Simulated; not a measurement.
# Cd (Cadmium): response to strain, displacements and fields, part 2 of 4

Aim: for Cd (Cadmium), relax the cell, tighten the relaxation for response calculations, get the zone-centre modes and compute the elastic constants.

DFT LDA, scalar-relativistic, plane waves, PAW. Earlier steps stand in the parts before.

## Step 4: Relaxing to 0.001 eV/Å, with the smearing for a metal

The response runs start from a cell at rest, found with their own mesh and filling of the bands.

The input, input.yaml:

```yaml
crystal:
  lattice:
    - [2.895514621, 0.0, 0.0]
    - [-1.4477573105, 2.5075892188, 0.0]
    - [0.0, 0.0, 5.5393408156]
  atoms:
    - { symbol: Cd, position: [0.3333333333, 0.6666666667, 0.25] }
    - { symbol: Cd, position: [0.6666666667, 0.3333333333, 0.75] }
basis:
  ecutwfc: 420
kpoints:
  mp_grid: { grid: [18, 18, 8] }
hamiltonian:
  xc: lda
scf:
  occupations: { method: fermi_dirac, width: 0.15 }
output:
  forces: true
  stress: true
  eigenvalues: true
relax:
  adjacent_minimum: "off"
  f_tol: 0.001
  max_steps: 60
  cell: { stress_tol: 0.01 }
```

The run is started by

```
> dft run input.yaml --threads 1 --pin off --max-ram 2560MiB --backend cpu --events-out ev --progress --plain --runs-dir out
```

What it wrote:

```text
Warning: RAYON_NUM_THREADS=1 ignored (pool sized by the plan → 1); use --threads N
Engine: dft, aarch64-unknown-linux-gnu
Pseudopotentials: kind: paw
Pseudopotential: Cd, paw, valence charge 20, recommended cutoff 420 eV (normal), Cd.paw
Functional definition: SPW92
  exchange = slater_x
  correlation = pw_c
Crystal: 2 atoms, lattice volume = 40.220 Å³
Basis set: ecut = 420 eV, 787 PW (Γ)
Bands: 24, of which v1, the nominal top of the filled ones, is band 20 counted from 1 (19 counted from 0)
Symmetry: 24 space group operations
Space group: P63/mmc (ITA 194), of the structure as read, at distance tolerance 3.4e-5 Å
k-points: 185 of 2592
Non-local potential: Cd, projectors of the file, l = 0: 3, l = 1: 2, l = 2: 2, l = 3: 1
PAW form: soft (Blöchl's): semilocal exchange-correlation on the pseudo side does not see the compensation charge
PAW frozen core: Cd, regenerated for the run's functional, and the local potential with it (the file was generated under x = pbe(κ = 0.804, μ = 0.2195149727645171), c = pbe(β = 0.06672455060314922))
PAW one-centre angular grid: Cd, 590 points (default); XC on 64 Gauss nodes
Initial density: superposition of atomic densities (neutral atoms: chi_scale 0, normalization atom), corrected by the library's trained network
Initial wavefunctions: pseudopotential atomic-orbital guess
Functional: x = slater, c = lda
SCF iter   1: F=—  HF=-16235.799115 eV  |F-HF|=—  |Δ(HF+E_count)|=         —  Δρ=1.02e-2  dr2=2.93e-2  ethr=1.77e-3  ⟨swp⟩=5.0  Hψ=16684  notcnv=0
preconditioner: auto → Kerker (q_TF=auto, 2.726 Å⁻¹)  [metal: Δε(μ)=0.037 eV  Ē_g=13.554 eV  σ=0.150 eV  W_gap=0.06  n_scr=10 (ndim 8)  ℏωp=28.7 eV  f_vac=0.000  D(μ)=0.42/eV (n_scr^D=2)]
SCF iter   2: F=—  HF=-16235.790279 eV  |F-HF|=—  |Δ(HF+E_count)|=   8.84e-3  Δρ=3.28e-3  dr2=2.78e-3  ethr=7.32e-5  ⟨swp⟩=2.8  Hψ=9450  notcnv=0
SCF iter   3: F=—  HF=-16235.789464 eV  |F-HF|=—  |Δ(HF+E_count)|=   8.15e-4  Δρ=1.06e-3  dr2=1.97e-4  ethr=6.95e-6  ⟨swp⟩=2.0  Hψ=6222  notcnv=0
SCF iter   4: F=—  HF=-16235.789436 eV  |F-HF|=—  |Δ(HF+E_count)|=   2.86e-5  Δρ=1.29e-4  dr2=7.92e-6  ethr=4.91e-7  ⟨swp⟩=2.3  Hψ=7085  notcnv=0
SCF iter   5: F=—  HF=-16235.789452 eV  |F-HF|=—  |Δ(HF+E_count)|=   1.60e-5  Δρ=3.23e-5  dr2=4.50e-7  ethr=1.98e-8  ⟨swp⟩=2.4  Hψ=6546  notcnv=0
SCF iter   6: F=-16235.789452 eV  HF=-16235.789452 eV  |F-HF|=1.09e-9  |Δ(HF+E_count)|=   1.12e-7  Δρ=4.25e-6  dr2=4.81e-9  ethr=2.50e-10  ⟨swp⟩=5.0  Hψ=17521  notcnv=0
SCF 1 converged in 6 iterations: F = -16235.789452 eV  dr2 = 4.81e-9
relax step   1: F+E_penalty+E_count = -16235.78945169 eV  Δ(F+E_penalty+E_count) = +0.000e0 eV  max|allowed force component| = 1.573e-16 eV/Å  Δτ_max = 0.0000 Å  P = +0.145 GPa  Ω = 40.220 Å³  (6 SCF iters, dr2 threshold 1.00e-7 eV, accepted)
Crystal: 2 atoms, lattice volume = 40.256 Å³
Initial density: handed on by an earlier stage of this run
Initial wavefunctions: those handed on with the density
iter 1 solved again at ethr=8.79e-8 eV; its pass at ethr=3.10e-3 eV (dr2=3.52e-5 eV) is discarded
SCF iter   1: F=—  HF=-16235.790119 eV  |F-HF|=—  |Δ(HF+E_count)|=         —  Δρ=3.08e-4  dr2=3.97e-5  ethr=8.79e-8  ⟨swp⟩=2.6  Hψ=23386  notcnv=0
preconditioner: auto → Kerker (q_TF=auto, 2.725 Å⁻¹)  [metal: Δε(μ)=0.054 eV  Ē_g=13.634 eV  σ=0.150 eV  W_gap=0.09  n_scr=10 (ndim 8)  ℏωp=28.7 eV  f_vac=0.000  D(μ)=0.44/eV (n_scr^D=2)]
SCF iter   2: F=—  HF=-16235.790113 eV  |F-HF|=—  |Δ(HF+E_count)|=   6.60e-6  Δρ=1.89e-4  dr2=1.68e-5  ethr=8.79e-8  ⟨swp⟩=1.0  Hψ=4440  notcnv=0
SCF iter   3: F=—  HF=-16235.790108 eV  |F-HF|=—  |Δ(HF+E_count)|=   4.51e-6  Δρ=5.01e-5  dr2=1.40e-6  ethr=4.19e-8  ⟨swp⟩=1.3  Hψ=4518  notcnv=0
SCF iter   4: F=-16235.790108 eV  HF=-16235.790108 eV  |F-HF|=5.95e-8  |Δ(HF+E_count)|=   4.39e-7  Δρ=1.31e-5  dr2=8.16e-8  ethr=5.00e-10  ⟨swp⟩=2.4  Hψ=15921  notcnv=0
SCF 2 converged in 4 iterations: F = -16235.790108 eV  dr2 = 8.16e-8
relax step   2: F+E_penalty+E_count = -16235.79010778 eV  Δ(F+E_penalty+E_count) = -6.561e-4 eV  max|allowed force component| = 2.961e-16 eV/Å  Δτ_max = 0.0000 Å  P = -0.072 GPa  Ω = 40.256 Å³  energy of the carried Pulay correction = -1.134e-5 eV  (4 SCF iters, dr2 threshold 2.00e-7 eV, accepted)
Crystal: 2 atoms, lattice volume = 39.907 Å³
iter 1 solved again at ethr=5.07e-7 eV; its pass at ethr=3.10e-3 eV (dr2=2.03e-4 eV) is discarded
SCF iter   1: F=—  HF=-16235.790509 eV  |F-HF|=—  |Δ(HF+E_count)|=         —  Δρ=5.81e-4  dr2=1.78e-4  ethr=5.07e-7  ⟨swp⟩=2.0  Hψ=24546  notcnv=0
preconditioner: auto → Kerker (q_TF=auto, 2.729 Å⁻¹)  [metal: Δε(μ)=0.016 eV  Ē_g=13.668 eV  σ=0.150 eV  W_gap=0.03  n_scr=10 (ndim 8)  ℏωp=28.8 eV  f_vac=0.000  D(μ)=0.46/eV (n_scr^D=2)]
SCF iter   2: F=—  HF=-16235.790472 eV  |F-HF|=—  |Δ(HF+E_count)|=   3.64e-5  Δρ=3.76e-4  dr2=7.87e-5  ethr=4.45e-7  ⟨swp⟩=1.0  Hψ=4440  notcnv=0
SCF iter   3: F=—  HF=-16235.790449 eV  |F-HF|=—  |Δ(HF+E_count)|=   2.32e-5  Δρ=9.15e-5  dr2=5.13e-6  ethr=1.97e-7  ⟨swp⟩=1.7  Hψ=4667  notcnv=0
SCF iter   4: F=-16235.790448 eV  HF=-16235.790448 eV  |F-HF|=9.46e-8  |Δ(HF+E_count)|=   1.46e-6  Δρ=2.19e-5  dr2=1.56e-7  ethr=5.00e-10  ⟨swp⟩=3.2  Hψ=17161  notcnv=0
SCF 3 converged in 4 iterations: F = -16235.790448 eV  dr2 = 1.56e-7
relax step   3: F+E_penalty+E_count = -16235.79044757 eV  Δ(F+E_penalty+E_count) = -3.398e-4 eV  max|allowed force component| = 2.082e-16 eV/Å  Δτ_max = 0.0000 Å  P = +0.270 GPa  Ω = 39.907 Å³  energy of the carried Pulay correction = +4.167e-5 eV  (4 SCF iters, dr2 threshold 2.00e-7 eV, accepted)
Crystal: 2 atoms, lattice volume = 40.102 Å³
iter 1 solved again at ethr=5.26e-8 eV; its pass at ethr=3.10e-3 eV (dr2=2.10e-5 eV) is discarded
SCF iter   1: F=—  HF=-16235.790569 eV  |F-HF|=—  |Δ(HF+E_count)|=         —  Δρ=2.97e-4  dr2=4.07e-5  ethr=5.26e-8  ⟨swp⟩=2.7  Hψ=21349  notcnv=0
eigensolver tolerance schedule calibrated: the retry pair's looser diagonalisation under-reported the residual by θ = 0.48 (0.10/decade); ethr = c·dr2/N_el runs at the constant in force after the calibration composes with the one it found (an armed cap, an earlier calibration), c = 9.7e-2
preconditioner: auto → Kerker (q_TF=auto, 2.727 Å⁻¹)  [metal: Δε(μ)=0.024 eV  Ē_g=13.650 eV  σ=0.150 eV  W_gap=0.04  n_scr=10 (ndim 8)  ℏωp=28.7 eV  f_vac=0.000  D(μ)=0.46/eV (n_scr^D=2)]
SCF iter   2: F=—  HF=-16235.790558 eV  |F-HF|=—  |Δ(HF+E_count)|=   1.11e-5  Δρ=1.32e-4  dr2=8.93e-6  ethr=5.26e-8  ⟨swp⟩=2.0  Hψ=6307  notcnv=0
SCF iter   3: F=—  HF=-16235.790554 eV  |F-HF|=—  |Δ(HF+E_count)|=   3.20e-6  Δρ=4.84e-5  dr2=1.08e-6  ethr=2.17e-8  ⟨swp⟩=2.3  Hψ=5885  notcnv=0
SCF iter   4: F=-16235.790554 eV  HF=-16235.790554 eV  |F-HF|=1.85e-8  |Δ(HF+E_count)|=   2.86e-7  Δρ=1.33e-5  dr2=5.09e-8  ethr=4.56e-10  ⟨swp⟩=4.9  Hψ=16898  notcnv=0
SCF 4 converged in 4 iterations: F = -16235.790554 eV  dr2 = 5.09e-8
relax step   4: F+E_penalty+E_count = -16235.79055417 eV  Δ(F+E_penalty+E_count) = -1.066e-4 eV  max|allowed force component| = 1.388e-17 eV/Å  Δτ_max = 0.0000 Å  P = -0.042 GPa  Ω = 40.102 Å³  energy of the carried Pulay correction = +7.820e-6 eV  (4 SCF iters, dr2 threshold 1.88e-7 eV, accepted)
Crystal: 2 atoms, lattice volume = 40.082 Å³
iter 1 solved again at ethr=1.15e-9 eV; its pass at ethr=3.10e-3 eV (dr2=4.58e-7 eV) is discarded
SCF iter   1: F=—  HF=-16235.790562 eV  |F-HF|=—  |Δ(HF+E_count)|=         —  Δρ=4.91e-5  dr2=8.99e-7  ethr=1.15e-9  ⟨swp⟩=2.1  Hψ=21114  notcnv=0
preconditioner: auto → Kerker (q_TF=auto, 2.727 Å⁻¹)  [metal: Δε(μ)=0.029 eV  Ē_g=13.649 eV  σ=0.150 eV  W_gap=0.05  n_scr=10 (ndim 8)  ℏωp=28.7 eV  f_vac=0.000  D(μ)=0.46/eV (n_scr^D=2)]
SCF iter   2: F=—  HF=-16235.790561 eV  |F-HF|=—  |Δ(HF+E_count)|=   2.24e-7  Δρ=2.14e-5  dr2=1.99e-7  ethr=1.15e-9  ⟨swp⟩=2.0  Hψ=6306  notcnv=0
SCF iter   3: F=—  HF=-16235.790561 eV  |F-HF|=—  |Δ(HF+E_count)|=   6.19e-8  Δρ=7.52e-6  dr2=2.70e-8  ethr=4.97e-10  ⟨swp⟩=2.3  Hψ=5817  notcnv=0
SCF iter   4: F=-16235.790561 eV  HF=-16235.790561 eV  |F-HF|=1.18e-9  |Δ(HF+E_count)|=   7.15e-9  Δρ=2.00e-6  dr2=1.90e-9  ethr=1.59e-11  ⟨swp⟩=4.0  Hψ=14747  notcnv=0
SCF 5 converged in 4 iterations: F = -16235.790561 eV  dr2 = 1.90e-9
relax step   5: F+E_penalty+E_count = -16235.79056133 eV  Δ(F+E_penalty+E_count) = -7.154e-6 eV  max|allowed force component| = 6.476e-17 eV/Å  Δτ_max = 0.0000 Å  P = -0.001 GPa  Ω = 40.082 Å³  energy of the carried Pulay correction = +1.162e-5 eV  (4 SCF iters, dr2 threshold 6.38e-9 eV, accepted)
Initial wavefunctions: pseudopotential atomic-orbital guess (no wavefunctions were taken with the density)
iter 1 solved again at ethr=6.39e-10 eV; its pass at ethr=3.10e-3 eV (dr2=2.56e-7 eV) is discarded
SCF iter   1: F=—  HF=-16235.790544 eV  |F-HF|=—  |Δ(HF+E_count)|=         —  Δρ=2.10e-5  dr2=2.94e-8  ethr=6.39e-10  ⟨swp⟩=4.0  Hψ=29476  notcnv=0
preconditioner: auto → Kerker (q_TF=auto, 2.727 Å⁻¹)  [metal: Δε(μ)=0.029 eV  Ē_g=13.650 eV  σ=0.150 eV  W_gap=0.05  n_scr=10 (ndim 8)  ℏωp=28.7 eV  f_vac=0.000  D(μ)=0.46/eV (n_scr^D=2)]
SCF iter   2: F=—  HF=-16235.790544 eV  |F-HF|=—  |Δ(HF+E_count)|=   2.11e-7  Δρ=1.10e-5  dr2=8.06e-9  ethr=7.36e-11  ⟨swp⟩=2.0  Hψ=6916  notcnv=0
SCF iter   3: F=—  HF=-16235.790544 eV  |F-HF|=—  |Δ(HF+E_count)|=   3.25e-9  Δρ=1.09e-6  dr2=2.22e-10  ethr=2.02e-11  ⟨swp⟩=2.3  Hψ=8135  notcnv=0
SCF iter   4: F=—  HF=-16235.790544 eV  |F-HF|=—  |Δ(HF+E_count)|=  1.09e-11  Δρ=2.74e-7  dr2=3.87e-11  ethr=5.55e-13 (applied; sched 1.00e-12)  ⟨swp⟩=2.4  Hψ=8288  notcnv=0
SCF iter   5: F=-16235.790544 eV  HF=-16235.790544 eV  |F-HF|=1.82e-12  |Δ(HF+E_count)|=  1.09e-11  Δρ=3.67e-8  dr2=5.56e-13  ethr=1.00e-12  ⟨swp⟩=3.1  Hψ=17053  notcnv=0
SCF 6 converged in 5 iterations: F = -16235.790544 eV  dr2 = 5.56e-13
relax step   6: F+E_penalty+E_count = -16235.79054427 eV  Δ(F+E_penalty+E_count) = +1.706e-5 eV  max|allowed force component| = 2.313e-17 eV/Å  Δτ_max = 0.0000 Å  P = -0.001 GPa  Ω = 40.082 Å³  stress off target by 1.86e-3 GPa  SCF on the basis re-selected at this cell (its energy is not comparable with the rows above)  (5 SCF iters)
basis re-selected at this cell: Δ(F+E_penalty+E_count) = +1.706e-5 eV, ΔP = -0.000 GPa vs the last step (what re-selecting the basis moved, of the pressure what is left beyond the Pulay correction that the steps carried, after the strain that the cell walked since its last selection, with what the two solves' SCF thresholds leave and, on support functions, any second-order correction that the steps lacked; it is no measure of the basis error at this ecutwfc). This SCF's stress stands 1.86e-3 GPa from its target on what of the cell is left free (relax.cell.stress_tol is 1.00e-2 GPa) and its largest allowed force component is 2.31e-17 eV/Å (relax.f_tol is 1.00e-3 eV/Å): within both
SCF converged after 5 iterations
Free energy (F): -16235.790544 eV
Harris-Foulkes:  -16235.790544 eV  (|F-HF|=1.82e-12)
Internal energy: -16235.755272 eV  (E = F + TS)
E sigma→0 (E₀):  -16235.772908 eV
Entropy (-TS):   -0.035272 eV (-17.636 meV/atom)
Fermi energy:    15.825487 eV
--- Per-component energies (eV) ---
  E_band       = -748.759918
  E_kinetic    = 1011.700274
  E_local      = -5638.795587  (includes V_loc(G=0)·N_el)
  E_nonlocal   = 78.576073
  E_hartree    = 2661.542397
  E_xc         = -353.018727
  E_vxc        = -445.364745  (∫ρ·V_xc dr)
  E_paw        = -7891.737709  (= ΣΔE_a)
  E_vpaw       = -1077.960740  (= ΣTr[D̂ρ^β])
  E_aug_tail   = 0.000020  (compensation charges beyond the density's cutoff)
  E_ewald      = -6105.555152
  E_core_change = 1.533138  (= ΣΔE_core)
  E_smearing   = -0.035272  (= −TS)
  E_closure    = 0.000000  (closes the sum)
  Σ components = -16235.790544   (vs F -16235.790544, Δ=0.00e0)
--- Forces (eV/Å), atoms counted from 1 ---
  atom   1  Cd    -0.00000000    -0.00000000     0.00000000
  atom   2  Cd     0.00000000    -0.00000000    -0.00000000
  max |Σ_I F_I| component: 9.25e-18 eV/Å
--- Stress (GPa, compression-positive) ---
       -0.001858       0.000000      -0.000000
       -0.000000      -0.001858       0.000000
       -0.000000       0.000000       0.001662
  P = ⅓ Tr σ = -0.0007 GPa (-0.007 kbar)
--- Band table (eV; the first three rows and the last of 185) ---
  k-point 0: bands = ["-87.2200", "-87.2182", "-48.3599", "-48.3312", "-48.3136", "-48.3136", "-48.3105", "-48.3105", "5.5845", "5.8761", "6.3675", "6.3675", "6.3743", "6.4309", "6.4309", "6.9791", "6.9791", "7.2882", "7.2882", "12.3963", "12.7988", "26.5728", "29.7315", "30.9876"]
  k-point 1: bands = ["-87.2199", "-87.2182", "-48.3588", "-48.3323", "-48.3135", "-48.3135", "-48.3106", "-48.3106", "5.5964", "5.8699", "6.3663", "6.3663", "6.4257", "6.4257", "6.4694", "6.9946", "6.9946", "7.2793", "7.2793", "11.1615", "14.1929", "25.6626", "29.7431", "30.8676"]
  k-point 2: bands = ["-87.2197", "-87.2184", "-48.3557", "-48.3354", "-48.3132", "-48.3132", "-48.3110", "-48.3110", "5.6300", "5.8442", "6.3650", "6.3650", "6.4119", "6.4119", "6.7627", "7.0366", "7.0366", "7.2531", "7.2531", "9.9149", "15.9149", "23.8245", "29.7603", "30.5804"]
  k-point 184: bands = ["-87.2124", "-87.2124", "-48.3639", "-48.3639", "-48.3621", "-48.3621", "-48.3351", "-48.3351", "6.1417", "6.1417", "6.3495", "6.3495", "6.5802", "6.5802", "6.7253", "6.7253", "7.2674", "7.2674", "16.7817", "16.7817", "17.4181", "17.4181", "17.6867", "17.6867"]
--- Relaxed structure (5 steps of the walk, 5 accepted, 1 SCFs on fresh bases) ---
  F+E_penalty+E_count = -16235.79054427 eV   max|allowed force component| = 2.313e-17 eV/Å   (the final SCF, on the basis selected at the relaxed cell)
  cell:  # Å, volume = 40.0823 Å³
    - [2.9116936058850014, 9.114668135606128e-33, 4.75540521889675e-19]
    - [-1.4558468029425007, 2.5216006307331265, -2.3777026094484237e-19]
    - [9.09745370746385e-19, -1.0794368562104316e-32, 5.459223633754293]
  atoms:
    - { symbol: Cd, position: [0.3333333333333333, 0.6666666666666666, 0.25] }
    - { symbol: Cd, position: [0.6666666666666666, 0.3333333333333333, 0.7500000000000001] }
```

It took 45 s on 1 thread of Arm Neoverse V1, shared host; peak memory 0.4 GiB.

Step by step:

| step | energy from step 1 (eV/cell) | largest force component (eV/Å) | pressure (GPa) | volume (Å³) |
| --- | --- | --- | --- | --- |
| 1 | 0.0000 | 0.0000 | 0.15 | 40.22 |
| 2 | -0.0007 | 0.0000 | -0.07 | 40.26 |
| 3 | -0.0010 | 0.0000 | 0.27 | 39.91 |
| 4 | -0.0011 | 0.0000 | -0.04 | 40.10 |
| 5 | -0.0011 | 0.0000 | 0.00 | 40.08 |
| 6 | -0.0011 | 0.0000 | 0.00 | 40.08 |

Step 1 is the start. Step 6 repeats the geometry before it on a plane-wave basis chosen anew for that cell, so its energy need not be comparable with the rows above.

|  | before | after | change |
| --- | --- | --- | --- |
| a (Å) | 2.896 | 2.912 | +0.6 % |
| b (Å) | 2.896 | 2.912 | +0.6 % |
| c (Å) | 5.539 | 5.459 | -1.4 % |
| volume (Å³/atom) | 20.11 | 20.04 | -0.3 % |
| shortest distance (Å) | 2.896 | 2.912 | +0.6 % |
| space group (0.01 Å) | P6_3/mmc | P6_3/mmc | same |

Forces and stress were held to the start's 24 operations: a distortion of lower symmetry was not tested.

(Continued in part 3 of 4.)
